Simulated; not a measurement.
# Ge₂P (doublet): one geometry, many settings

What do other methods and options give for Ge₂P (doublet) at this geometry, and how long do they take?

The runs use an electronic-structure code, Gaussian basis; the settings change from run to run.

23 further runs of the same task are left out: 4 for a known fault of the program, 12 that didn't finish, 7 set aside as unsound or not needed. Runs told in other sessions of the task aren't counted.

**1. The system**

The geometry is a PBE0/def2-TZVP stationary point (not a proven minimum). No spin-orbit coupling is included. The filled d shell of Ge may be among the frozen orbitals whatever the setting's name suggests.

3 atoms, charge 0, spin multiplicity 2.

Atoms are counted from 1 here; the program's logs count them from 0.

Bond lengths: Ge1–P2 2.173 Å, P2–Ge3 2.173 Å. Angles: Ge1–P2–Ge3 117.9°.

**2. MP2 on UHF/cc-pVDZ**

Input file in.yaml:

```yaml
crystal:
  periodic: [false, false, false]
  atoms:
    - {symbol: Ge, position_ang: [0.000000, -0.197066, 1.861801]}
    - {symbol: P, position_ang: [0.000000, 0.924323, 0.000000]}
    - {symbol: Ge, position_ang: [0.000000, -0.197066, -1.861801]}
basis:
  gaussian: {orbitals: cc-pVDZ}
magnetization: {spin_polarized: true, initial_magnetization: 1}
correlation: {method: mp2, electrons: outside_noble_gas}
scf: {lower_state_search: full}
output: {forces: true}
```

Run with:

```sh
$ dft run in.yaml --threads 1 --pin off --events-out ev --progress --plain --max-ram 2393MiB
```

Log:

```text
Functional definition: HF
  name "HF"
  cite "Fock, Z. Phys. 61, 126 (1930) doi:10.1007/BF01340294"
  parent pbe
  exchange = exact_x
  correlation = 0
850 factors; integrals over basis functions are off by at most 8.1e-4 eV
mean field evaluation 1: about -122215.4577 eV, gradient 9.1e0 eV
mean field evaluation 2: about -122215.4906 eV, gradient 9.1e0 eV
mean field evaluation 4: about -122216.5671 eV, gradient 2.2e0 eV
mean field evaluation 8: about -122216.9056 eV, gradient 2.1e-1 eV
mean field evaluation 16: about -122216.7987 eV, gradient 5.7e-1 eV
mean field evaluation 32: about -122216.7473 eV, gradient 9.4e-1 eV
mean field evaluation 64: about -122216.4779 eV, gradient 3.9e-1 eV
mean field evaluation 96: about -122214.8377 eV, gradient 2.5e-3 eV
mean field evaluation 128: about -122216.8678 eV, gradient 1.4e-1 eV
mean field evaluation 160: about -122213.4559 eV, gradient 8.6e-3 eV
mean field evaluation 192: about -122209.7685 eV, gradient 2.1e1 eV
mean field evaluation 224: about -122214.8206 eV, gradient 2.6e-3 eV
mean field evaluation 256: about -122215.5931 eV, gradient 3.0e0 eV
mean field -122216.90895808 eV, -4491.3885626130 hartree, gradient 3.9e-6 eV, S^2 1.092491; 18 other end points of the search recorded, 0 dependent functions left out
33 core orbitals not correlated: weight in the atoms' cores, before any rotation towards them, 0.999 or more for the frozen orbitals, at most 0.001 for the correlated occupied ones
reference -122216.90895808 eV, -4491.3885626130 hartree; 7, 6 occupied and 32, 33 virtual orbitals, 850 factors
second order -6.22869961 eV of doubles, -0.00000000 eV of singles
the calculation of the forces begins
Total energy: -122223.13765769 eV, -4491.6174631019 hartree
Atom 0 at     0.000000    -0.197066     1.861801 Å, force    -0.000000    -0.050886     0.119263 eV/Å
Atom 1 at     0.000000     0.924323     0.000000 Å, force     0.000000     0.101773     0.000000 eV/Å
Atom 2 at     0.000000    -0.197066    -1.861801 Å, force     0.000000    -0.050886    -0.119264 eV/Å
Dipole moment:     0.000000    -0.188078    -0.000000 e Å
```

Run time: 51 s. Hardware: 1 thread of Intel Xeon at 2.80GHz, shared host; peak memory 0.26 GiB.

From the report: ⟨S²⟩ of the determinant 1.092 (pure doublet: 0.75).

**3. CCSD on ROHF/cc-pVDZ**

Input file in.yaml:

```yaml
crystal:
  periodic: [false, false, false]
  atoms:
    - {symbol: Ge, position_ang: [0.000000, -0.197066, 1.861801]}
    - {symbol: P, position_ang: [0.000000, 0.924323, 0.000000]}
    - {symbol: Ge, position_ang: [0.000000, -0.197066, -1.861801]}
basis:
  gaussian: {orbitals: cc-pVDZ}
magnetization: {spin_polarized: false, initial_magnetization: 1}
correlation: {method: ccsd, electrons: outside_noble_gas}
scf: {lower_state_search: off}
```

The command is unchanged.

Log:

```text
Functional definition: HF
  name "HF"
  cite "Fock, Z. Phys. 61, 126 (1930) doi:10.1007/BF01340294"
  parent pbe
  exchange = exact_x
  correlation = 0
these checks for a lower state are left out or cut short: stability, starts, cluster_reference, orbital_swaps, neighbouring_geometries, increment
850 factors; integrals over basis functions are off by at most 8.1e-4 eV
mean field evaluation 1: about -122215.4772 eV, gradient 1.2e1 eV
mean field evaluation 2: about -122215.5100 eV, gradient 1.2e1 eV
mean field evaluation 4: about -122216.3097 eV, gradient 1.9e0 eV
mean field evaluation 8: about -122216.3704 eV, gradient 2.4e-1 eV
mean field evaluation 16: about -122216.3718 eV, gradient 2.8e-3 eV
mean field evaluation 32: about -122216.3863 eV, gradient 9.3e-3 eV
mean field -122216.38631202 eV, -4491.3693557249 hartree, gradient 5.9e-6 eV, S^2 0.750000; 0 other end points of the search recorded, 0 dependent functions left out
33 core orbitals not correlated: weight in the atoms' cores, before any rotation towards them, 1.000 or more for the frozen orbitals, at most 0.001 for the correlated occupied ones
reference -122216.38631202 eV, -4491.3693557249 hartree; 7, 6 occupied and 32, 33 virtual orbitals, 850 factors
second order -6.93130401 eV of doubles, -0.08813548 eV of singles
cycle   1  -7.35284605 eV  change   -3.3e-1 eV  update   1.3e-1
cycle   2  -7.69973103 eV  change   -3.5e-1 eV  update   5.3e-2
cycle   3  -7.84373864 eV  change   -1.4e-1 eV  update   3.8e-2
cycle   4  -7.85163410 eV  change   -7.9e-3 eV  update   2.0e-2
cycle   5  -7.86304627 eV  change   -1.1e-2 eV  update   1.3e-2
cycle   6  -7.86825822 eV  change   -5.2e-3 eV  update   6.6e-3
cycle   7  -7.86862449 eV  change   -3.7e-4 eV  update   3.2e-3
cycle   8  -7.87111747 eV  change   -2.5e-3 eV  update   1.7e-3
cycle   9  -7.87095931 eV  change    1.6e-4 eV  update   7.1e-4
cycle  10  -7.87098218 eV  change   -2.3e-5 eV  update   3.0e-4
cycle  11  -7.87111879 eV  change   -1.4e-4 eV  update   1.3e-4
cycle  12  -7.87110808 eV  change    1.1e-5 eV  update   5.3e-5
cycle  13  -7.87115320 eV  change   -4.5e-5 eV  update   2.6e-5
cycle  14  -7.87115687 eV  change   -3.7e-6 eV  update   1.1e-5
Total energy: -122224.25746889 eV, -4491.6586154046 hartree
Checks for a lower state left out: stability, starts, cluster_reference, orbital_swaps, neighbouring_geometries, increment
```

Run time: 6.5 s. Hardware: 1 thread of Intel Xeon at 2.80GHz, shared host.

From the report: correlation -7.8712 eV; T1 0.055; largest double amplitude 0.11.

**4. BCCD/cc-pVDZ**

Input file in.yaml:

```yaml
crystal:
  periodic: [false, false, false]
  atoms:
    - {symbol: Ge, position_ang: [0.000000, -0.197066, 1.861801]}
    - {symbol: P, position_ang: [0.000000, 0.924323, 0.000000]}
    - {symbol: Ge, position_ang: [0.000000, -0.197066, -1.861801]}
basis:
  gaussian: {orbitals: cc-pVDZ}
magnetization: {spin_polarized: true, initial_magnetization: 1}
hamiltonian: {xc: {name: r2SCAN}}
correlation: {method: bccd, electrons: outside_noble_gas}
```

Same command.

Log:

```text
Functional definition: r2SCAN
  name "r2SCAN"
  cite "Furness, Kaplan, Ning, Perdew & Sun, J. Phys. Chem. Lett. 11, 8208 (2020) doi:10.1021/acs.jpclett.0c02405"
  cite "Furness, Kaplan, Ning, Perdew & Sun, J. Phys. Chem. Lett. 11, 9248 (2020) doi:10.1021/acs.jpclett.0c03077"
  parent r2scan
  parameter k0 = 0.174
  parameter k1 = 0.065
  parameter a1 = 4.9479
  exchange = r2scan_x(k0 = k0, k1 = k1, a1 = a1)
  correlation = r2scan_c
850 factors; integrals over basis functions are off by at most 8.1e-4 eV
mean field evaluation 1: about -122319.5616 eV, gradient 1.5e1 eV
mean field evaluation 2: about -122319.5643 eV, gradient 1.5e1 eV
mean field evaluation 4: about -122321.0307 eV, gradient 4.8e0 eV
mean field evaluation 8: about -122321.2455 eV, gradient 1.3e-1 eV
mean field evaluation 16: about -122321.2461 eV, gradient 4.9e-4 eV
mean field evaluation 32: about -122320.6792 eV, gradient 2.0e-4 eV
mean field evaluation 64: about -122320.7178 eV, gradient 2.5e-1 eV
mean field evaluation 96: about -122321.2413 eV, gradient 1.7e-1 eV
mean field evaluation 128: about -122317.5671 eV, gradient 9.8e0 eV
mean field -122321.24614628 eV, -4495.2228835572 hartree, gradient 3.0e-6 eV, S^2 0.797775; 13 other end points of the search recorded, 0 dependent functions left out
33 core orbitals not correlated: weight in the atoms' cores, before any rotation towards them, 0.999 or more for the frozen orbitals, at most 0.001 for the correlated occupied ones
reference -122215.70968522 eV, -4491.3444901486 hartree; 7, 6 occupied and 32, 33 virtual orbitals, 850 factors
second order -7.41936905 eV of doubles, -0.39603771 eV of singles
cycle   1  -7.62253809 eV  change    1.9e-1 eV  update   1.4e-1
cycle   2  -7.94396860 eV  change   -3.2e-1 eV  update   5.9e-2
cycle   3  -8.06053642 eV  change   -1.2e-1 eV  update   2.0e-2
cycle   4  -8.07627269 eV  change   -1.6e-2 eV  update   1.0e-2
cycle   5  -8.07878176 eV  change   -2.5e-3 eV  update   5.6e-3
cycle   6  -8.07818236 eV  change    6.0e-4 eV  update   2.8e-3
cycle   7  -8.07777078 eV  change    4.1e-4 eV  update   1.5e-3
cycle   8  -8.07782400 eV  change   -5.3e-5 eV  update   6.3e-4
cycle   9  -8.07780710 eV  change    1.7e-5 eV  update   3.0e-4
cycle  10  -8.07766875 eV  change    1.4e-4 eV  update   1.5e-4
cycle  11  -8.07768234 eV  change   -1.4e-5 eV  update   8.1e-5
cycle  12  -8.07764677 eV  change    3.6e-5 eV  update   3.8e-5
cycle  13  -8.07767830 eV  change   -3.2e-5 eV  update   1.5e-5
cycle  14  -8.07768294 eV  change   -4.6e-6 eV  update   7.4e-6
WARN: the results are in doubt because among natural orbitals full CI differs from the method by -0.081 eV
Total energy: -122223.78736816 eV, -4491.6413395213 hartree
In doubt: among natural orbitals full CI differs from the method by -0.081 eV
```

Run time: 66 s. Hardware: 1 thread of Intel Xeon at 2.80GHz, shared host.

From the report: ⟨S²⟩ of the determinant 0.798 (pure doublet: 0.75); correlation -8.0777 eV; largest double amplitude 0.10. Mind the lines of doubt at the end of the log.

**5. BCCD on UHF/def2-SVP**

in.yaml: that of step 4 with these lines changed.

```diff
@@ -7,5 +7,5 @@
 basis:
-  gaussian: {orbitals: cc-pVDZ}
+  gaussian: {orbitals: def2-SVP}
 magnetization: {spin_polarized: true, initial_magnetization: 1}
-hamiltonian: {xc: {name: r2SCAN}}
 correlation: {method: bccd, electrons: outside_noble_gas}
+output: {forces: true}
```

Same command.

Log:

```text
Functional definition: HF
  name "HF"
  cite "Fock, Z. Phys. 61, 126 (1930) doi:10.1007/BF01340294"
  parent pbe
  exchange = exact_x
  correlation = 0
784 factors; integrals over basis functions are off by at most 7.2e-4 eV
mean field evaluation 1: about -122199.8604 eV, gradient 8.6e0 eV
mean field evaluation 2: about -122199.8909 eV, gradient 8.7e0 eV
mean field evaluation 4: about -122200.8996 eV, gradient 2.2e0 eV
mean field evaluation 8: about -122201.2353 eV, gradient 3.5e-1 eV
mean field evaluation 16: about -122201.2426 eV, gradient 2.7e-6 eV
mean field evaluation 32: about -122201.2403 eV, gradient 1.3e-1 eV
mean field evaluation 64: about -122200.6808 eV, gradient 2.9e-1 eV
mean field evaluation 96: about -122198.2516 eV, gradient 7.9e0 eV
mean field evaluation 128: about -122200.2327 eV, gradient 7.8e-1 eV
mean field evaluation 160: about -122197.2592 eV, gradient 7.4e0 eV
mean field evaluation 192: about -122200.4993 eV, gradient 3.7e-1 eV
mean field evaluation 224: about -122200.5444 eV, gradient 4.1e-1 eV
mean field evaluation 256: about -122200.5530 eV, gradient 4.5e-1 eV
mean field evaluation 288: about -122200.1299 eV, gradient 2.2e0 eV
mean field evaluation 320: about -122200.4984 eV, gradient 3.6e-1 eV
mean field evaluation 352: about -122196.8897 eV, gradient 7.2e0 eV
mean field -122201.24262062 eV, -4490.8128353304 hartree, gradient 2.1e-6 eV, S^2 1.094942; 10 other end points of the search recorded, 0 dependent functions left out
determinant -122201.24262062 eV, -4490.8128353304 hartree, with singles and doubles -122208.61984573 eV, -4491.0839433528 hartree
determinant -122200.78292248 eV, -4490.7959417357 hartree, with singles and doubles -122208.16934691 eV, -4491.0673878266 hartree
determinant -122200.68634141 eV, -4490.7923924465 hartree, with singles and doubles -122208.15088974 eV, -4491.0667095382 hartree
determinant -122200.29859589 eV, -4490.7781430614 hartree, with singles and doubles -122207.98756177 eV, -4491.0607073460 hartree
determinant -122201.24262062 eV, -4490.8128353304 hartree, with singles and doubles -122208.62663170 eV, -4491.0841927328 hartree
determinant -122200.78292248 eV, -4490.7959417357 hartree, with singles and doubles -122208.18064354 eV, -4491.0678029699 hartree
determinant -122200.68634141 eV, -4490.7923924465 hartree, with singles and doubles -122208.16946815 eV, -4491.0673922822 hartree
33 core orbitals not correlated: weight in the atoms' cores, before any rotation towards them, 0.999 or more for the frozen orbitals, at most 0.001 for the correlated occupied ones
reference -122201.24262062 eV, -4490.8128353304 hartree; 7, 6 occupied and 42, 43 virtual orbitals, 784 factors
second order -6.21751972 eV of doubles, -0.00000000 eV of singles
cycle   1  -7.33478306 eV  change    4.9e-2 eV  update   3.0e-2
cycle   2  -7.35212441 eV  change   -1.7e-2 eV  update   9.4e-3
cycle   3  -7.33985322 eV  change    1.2e-2 eV  update   6.5e-3
cycle   4  -7.33358101 eV  change    6.3e-3 eV  update   3.9e-3
cycle   5  -7.33376802 eV  change   -1.9e-4 eV  update   2.0e-3
cycle   6  -7.33401112 eV  change   -2.4e-4 eV  update   9.2e-4
cycle   7  -7.33399554 eV  change    1.6e-5 eV  update   4.2e-4
cycle   8  -7.33405606 eV  change   -6.1e-5 eV  update   1.9e-4
cycle   9  -7.33410422 eV  change   -4.8e-5 eV  update   9.0e-5
cycle  10  -7.33412551 eV  change   -2.1e-5 eV  update   4.3e-5
cycle  11  -7.33414488 eV  change   -1.9e-5 eV  update   2.4e-5
cycle  12  -7.33413553 eV  change    9.3e-6 eV  update   1.1e-5
cycle  13  -7.33413676 eV  change   -1.2e-6 eV  update   4.3e-6
cycle  14  -7.33413617 eV  change    6.0e-7 eV  update   1.7e-6
cycle  15  -7.33413695 eV  change   -7.8e-7 eV  update   8.8e-7
cycle  16  -7.33413705 eV  change   -1.0e-7 eV  update   4.7e-7
cycle  17  -7.33413682 eV  change    2.3e-7 eV  update   2.7e-7
cycle  18  -7.33413670 eV  change    1.3e-7 eV  update   1.5e-7
the calculation of the forces begins
Total energy: -122208.57675731 eV, -4491.0823598828 hartree
Atom 0 at     0.000000    -0.197066     1.861801 Å, force     0.000000    -0.222674     0.334096 eV/Å
Atom 1 at     0.000000     0.924323     0.000000 Å, force    -0.000000     0.445347     0.000000 eV/Å
Atom 2 at     0.000000    -0.197066    -1.861801 Å, force     0.000000    -0.222673    -0.334096 eV/Å
Dipole moment:    -0.000000    -0.147624     0.000000 e Å
```

It took 1.8 min on 1 thread of Intel Xeon at 2.80GHz, shared host; peak memory 0.36 GiB.

From the report: ⟨S²⟩ of the determinant 1.095 (pure doublet: 0.75); correlation -7.3341 eV; largest double amplitude 0.10.

**6. BCCD(T) on ROHF/cc-pVDZ**

Input file in.yaml:

```yaml
crystal:
  periodic: [false, false, false]
  atoms:
    - {symbol: Ge, position_ang: [0.000000, -0.197066, 1.861801]}
    - {symbol: P, position_ang: [0.000000, 0.924323, 0.000000]}
    - {symbol: Ge, position_ang: [0.000000, -0.197066, -1.861801]}
basis:
  gaussian: {orbitals: cc-pVDZ}
magnetization: {spin_polarized: false, initial_magnetization: 1}
correlation: {method: bccd_t, electrons: outside_noble_gas}
scf: {lower_state_search: off}
output: {forces: true}
```

Launched as before.

Log:

```text
Functional definition: HF
  name "HF"
  cite "Fock, Z. Phys. 61, 126 (1930) doi:10.1007/BF01340294"
  parent pbe
  exchange = exact_x
  correlation = 0
these checks for a lower state are left out or cut short: starts, cluster_reference, orbital_swaps, neighbouring_geometries, increment
850 factors; integrals over basis functions are off by at most 8.1e-4 eV
mean field evaluation 1: about -122215.4772 eV, gradient 1.2e1 eV
mean field evaluation 2: about -122215.5100 eV, gradient 1.2e1 eV
mean field evaluation 4: about -122216.3097 eV, gradient 1.9e0 eV
mean field evaluation 8: about -122216.3704 eV, gradient 2.4e-1 eV
mean field evaluation 16: about -122216.3718 eV, gradient 2.8e-3 eV
mean field evaluation 32: about -122216.3863 eV, gradient 9.3e-3 eV
mean field -122216.38631202 eV, -4491.3693557249 hartree, gradient 5.9e-6 eV, S^2 0.750000; 0 other end points of the search recorded, 0 dependent functions left out
33 core orbitals not correlated: weight in the atoms' cores, before any rotation towards them, 1.000 or more for the frozen orbitals, at most 0.001 for the correlated occupied ones
reference -122216.38631202 eV, -4491.3693557249 hartree; 7, 6 occupied and 32, 33 virtual orbitals, 850 factors
second order -6.93130401 eV of doubles, -0.08813548 eV of singles
cycle   1  -7.41288496 eV  change   -3.9e-1 eV  update   1.3e-1
cycle   2  -7.73954552 eV  change   -3.3e-1 eV  update   5.5e-2
cycle   3  -7.86583129 eV  change   -1.3e-1 eV  update   4.2e-2
cycle   4  -7.87156229 eV  change   -5.7e-3 eV  update   2.5e-2
cycle   5  -7.86304806 eV  change    8.5e-3 eV  update   1.9e-2
cycle   6  -7.86023472 eV  change    2.8e-3 eV  update   1.1e-2
cycle   7  -7.85397516 eV  change    6.3e-3 eV  update   6.5e-3
cycle   8  -7.85755203 eV  change   -3.6e-3 eV  update   3.6e-3
cycle   9  -7.85824938 eV  change   -7.0e-4 eV  update   1.7e-3
cycle  10  -7.85850244 eV  change   -2.5e-4 eV  update   8.4e-4
cycle  11  -7.85908915 eV  change   -5.9e-4 eV  update   4.0e-4
cycle  12  -7.85894618 eV  change    1.4e-4 eV  update   1.9e-4
cycle  13  -7.85911265 eV  change   -1.7e-4 eV  update   1.1e-4
cycle  14  -7.85918294 eV  change   -7.0e-5 eV  update   7.1e-5
cycle  15  -7.85915564 eV  change    2.7e-5 eV  update   4.1e-5
cycle  16  -7.85916240 eV  change   -6.8e-6 eV  update   2.3e-5
cycle  17  -7.85915036 eV  change    1.2e-5 eV  update   1.2e-5
cycle  18  -7.85914508 eV  change    5.3e-6 eV  update   4.9e-6
cycle  19  -7.85914612 eV  change   -1.0e-6 eV  update   2.9e-6
cycle  20  -7.85914601 eV  change    1.1e-7 eV  update   1.9e-6
cycle  21  -7.85914620 eV  change   -1.9e-7 eV  update   1.0e-6
cycle  22  -7.85914571 eV  change    4.9e-7 eV  update   5.9e-7
cycle  23  -7.85914559 eV  change    1.2e-7 eV  update   2.9e-7
cycle  24  -7.85914582 eV  change   -2.3e-7 eV  update   1.6e-7
cycle  25  -7.85914576 eV  change    5.8e-8 eV  update   9.2e-8
perturbative correction -0.49913931 eV, -0.0183430312 hartree
the calculation of the forces begins
WARN: the results are in doubt because the forces break the atoms' symmetry
Total energy: -122224.74459709 eV, -4491.6765170358 hartree
Atom 0 at     0.000000    -0.197066     1.861801 Å, force    -0.000000    -0.368058     0.664449 eV/Å
Atom 1 at     0.000000     0.924323     0.000000 Å, force     0.000000     0.737769     0.002743 eV/Å
Atom 2 at     0.000000    -0.197066    -1.861801 Å, force     0.000000    -0.369711    -0.667192 eV/Å
Dipole moment:    -0.000000    -0.142260     0.000208 e Å
In doubt: the forces break the atoms' symmetry
Checks for a lower state left out: starts, cluster_reference, orbital_swaps, neighbouring_geometries, increment
```

Wall time 27 s (1 thread of Intel Xeon at 2.80GHz, shared host); peak memory 0.28 GiB.

From the report: correlation -8.3583 eV; largest double amplitude 0.10. Mind the lines of doubt at the end of the log.

**7. MP2 on ROHF/cc-pVDZ**

in.yaml: that of step 6 with these lines changed.

```diff
@@ -9,4 +9,4 @@
 magnetization: {spin_polarized: false, initial_magnetization: 1}
-correlation: {method: bccd_t, electrons: outside_noble_gas}
-scf: {lower_state_search: off}
-output: {forces: true}
+hamiltonian: {pseudopotentials: {relativity: scalar}}
+correlation: {method: mp2, electrons: outside_noble_gas}
+accuracy: high
```

Same command.

Log:

```text
Functional definition: HF
  name "HF"
  cite "Fock, Z. Phys. 61, 126 (1930) doi:10.1007/BF01340294"
  parent pbe
  exchange = exact_x
  correlation = 0
1454 factors; integrals over basis functions are off by at most 4.4e-9 eV
mean field evaluation 1: about -123166.7095 eV, gradient 1.2e1 eV
mean field evaluation 2: about -123166.8999 eV, gradient 1.2e1 eV
mean field evaluation 4: about -123167.7012 eV, gradient 1.9e0 eV
mean field evaluation 8: about -123167.7633 eV, gradient 2.7e-1 eV
mean field evaluation 16: about -123167.7651 eV, gradient 2.0e-3 eV
mean field evaluation 32: about -123167.7651 eV, gradient 1.7e-6 eV
mean field evaluation 64: about -123167.7651 eV, gradient 2.3e-8 eV
mean field evaluation 96: about -123167.2969 eV, gradient 3.8e-1 eV
mean field evaluation 128: about -123167.2497 eV, gradient 9.7e-1 eV
mean field evaluation 160: about -123167.7090 eV, gradient 9.3e-1 eV
mean field evaluation 192: about -123167.7802 eV, gradient 9.5e-2 eV
mean field evaluation 224: about -123167.6317 eV, gradient 7.7e-5 eV
mean field evaluation 256: about -123167.6552 eV, gradient 7.8e-1 eV
mean field evaluation 288: about -123167.7651 eV, gradient 4.5e-6 eV
mean field -123167.78148729 eV, -4526.3324835372 hartree, gradient 2.2e-8 eV, S^2 0.750000; 20 other end points of the search recorded, 0 dependent functions left out
mean field evaluation 320: about -123168.2001 eV, gradient 6.1e-1 eV
mean field evaluation 352: about -123167.4698 eV, gradient 7.0e-1 eV
mean field evaluation 384: about -123168.0144 eV, gradient 9.8e-1 eV
33 core orbitals not correlated: weight in the atoms' cores, before any rotation towards them, 1.000 or more for the frozen orbitals, at most 0.001 for the correlated occupied ones
reference -123167.78148729 eV, -4526.3324835372 hartree; 7, 6 occupied and 32, 33 virtual orbitals, 1454 factors
second order -6.94971699 eV of doubles, -0.08777760 eV of singles
Total energy: -123174.81898188 eV, -4526.5911066931 hartree
Relativity: scalar
```

It took 79 s on 1 thread of Intel Xeon at 2.80GHz, shared host; peak memory 0.34 GiB.

(Continued in part 2 of 2.)
